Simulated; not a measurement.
# GeC+ (doublet): inputs that go wrong at distance Ge1–C2 = 1.585 Å

3 inputs are run for GeC+ (doublet) as typed; the log has to tell whether the result can be used and what must change.

Method: the settings change from run to run; program: unnamed code, Gaussian basis.

20 further runs of the same task are left out: 5 for a known fault of the program, 13 that didn't finish, 2 set aside as unsound or not needed. Runs told in other sessions of the task aren't counted.

### Step 1. What is computed

The geometry derives from a PBE0/def2-TZVP stationary point (not a proven minimum). One bond is set to the value named and the two fragments are kept rigid. No spin-orbit coupling is included. The filled d shell of Ge may be among the frozen orbitals whatever the setting's name suggests.

2 atoms, charge 1, spin multiplicity 2.

Atoms are counted from 1 here; the program's logs count them from 0.

Bond lengths: Ge1–C2 1.585 Å.

### Step 2. Attempt 1

The input, in.yaml:

```yaml
crystal:
  periodic: [false, false, false]
  atoms:
    - {symbol: Ge, position_ang: [0.000000, 0.000000, 0.000000]}
    - {symbol: C, position_ang: [0.000000, 0.000000, 1.585000]}
basis:
  gaussian: {orbitals: STO-3G}
total_charge: 1
magnetization: {spin_polarized: false, initial_magnetization: 1}
correlation: {method: sc_nevpt2, electrons: outside_noble_gas}
accuracy: high
output: {forces: true}
```

Run with:

```
dft run in.yaml --threads 1 --pin off --events-out ev --progress --plain --max-ram 2393MiB
```

Standard output:

```text
Error: this correlation method needs an active space: name one as the reference
```

Wall time 0.03 s (1 thread of Intel Xeon at 2.60GHz, shared host).

Diagnosis: The run was refused. This method needs an active space and has none. To mend it, add an active_space block.

### Step 3. Attempt 2

The input, in.yaml:

```yaml
crystal:
  periodic: [false, false, false]
  atoms:
    - {symbol: Ge, position_ang: [0.000000, 0.000000, 0.000000]}
    - {symbol: C, position_ang: [0.000000, 0.000000, 1.585000]}
basis:
  gaussian: {orbitals: STO-3G}
total_charge: 1
magnetization: {spin_polarized: false, initial_magnetization: 1}
correlation: {method: ccsd_t, frozen_orbitals: {Ge: 9}}
scf: {lower_state_search: off}
output: {forces: true}
```

Launched as before.

Standard output:

```text
Functional definition: HF
  name "HF"
  cite "Fock, Z. Phys. 61, 126 (1930) doi:10.1007/BF01340294"
  parent pbe
  exchange = exact_x
  correlation = 0
these checks for a lower state are left out or cut short: starts, cluster_reference, orbital_swaps, neighbouring_geometries, increment
Error: "frozen_orbitals" has no count for C
```

It took 0.03 s on 1 thread of Intel Xeon at 2.60GHz, shared host.

Diagnosis: The run was refused. The frozen-orbital counts are incomplete or too large. Fix: leave frozen_orbitals out, or give each element a count that its core has.

### Step 4. Attempt 3

The input, in.yaml:

```yaml
crystal:
  periodic: [false, false, false]
  atoms:
    - {symbol: Ge, position_ang: [0.000000, 0.000000, 0.000000]}
    - {symbol: C, position_ang: [0.000000, 0.000000, 0.838782]}
basis:
  gaussian: {orbitals: STO-3G}
total_charge: 1
magnetization: {spin_polarized: false, initial_magnetization: 1}
correlation: {method: ccsd, electrons: outside_noble_gas}
```

Same command.

Standard output (excerpt; [...] marks lines left out):

```text
Functional definition: HF
  name "HF"
  cite "Fock, Z. Phys. 61, 126 (1930) doi:10.1007/BF01340294"
  parent pbe
[...]
247 factors; integrals over basis functions are off by at most 3.9e-5 eV
[...]
mean field -56778.77669418 eV, -2086.5815574739 hartree, gradient 1.8e-6 eV, S^2 0.750000; 1 other end points of the search recorded, 0 dependent functions left out
[...]
determinant -56778.77669418 eV, -2086.5815574739 hartree, with singles and doubles -56780.45587336 eV, -2086.6432661707 hartree
determinant -56776.23497254 eV, -2086.4881509265 hartree, with singles and doubles -56778.08492513 eV, -2086.5561354302 hartree
15 core orbitals not correlated: weight in the atoms' cores, before any rotation towards them, 0.893 or more for the frozen orbitals, at most 0.054 for the correlated occupied ones
reference -56778.77669418 eV, -2086.5815574739 hartree; 4, 3 occupied and 4, 5 virtual orbitals, 247 factors
second order -1.33528750 eV of doubles, -0.04263408 eV of singles
cycle   1  -1.67913911 eV  change    4.0e-5 eV  update   1.4e-4
[...]
cycle   4  -1.67909023 eV  change   -2.6e-6 eV  update   4.6e-6
Total energy: -56780.45578441 eV, -2086.6432629019 hartree
```

It took 0.42 s on 1 thread of Intel Xeon at 2.60GHz, shared host.

**Diagnosis.** The run converged, which proves nothing about the input. The coordinates are scaled by the bohr-ångström factor. The shortest distance is 0.84 Å, against 1.58 Å in the geometry of step 1. Its energy belongs to another geometry. Fix: restore the coordinates in ångström.

### Step 5. How the runs ended

| attempt | level | ended | cause | time |
| --- | --- | --- | --- | --- |
| 1 | 'sc_nevpt2'/STO-3G | refused | this method needs an active space and has none | 0.03 s |
| 2 | CCSD(T) on ROHF/STO-3G | refused | the frozen-orbital counts are incomplete or too large | 0.03 s |
| 3 | CCSD on ROHF/STO-3G | converged | the coordinates are scaled by the bohr-ångström factor | 0.42 s |

2 refused, 1 converged. The input that converges on a wrong geometry or spin is the dangerous one: no error points at it, so geometry and ⟨S²⟩ have to be checked.
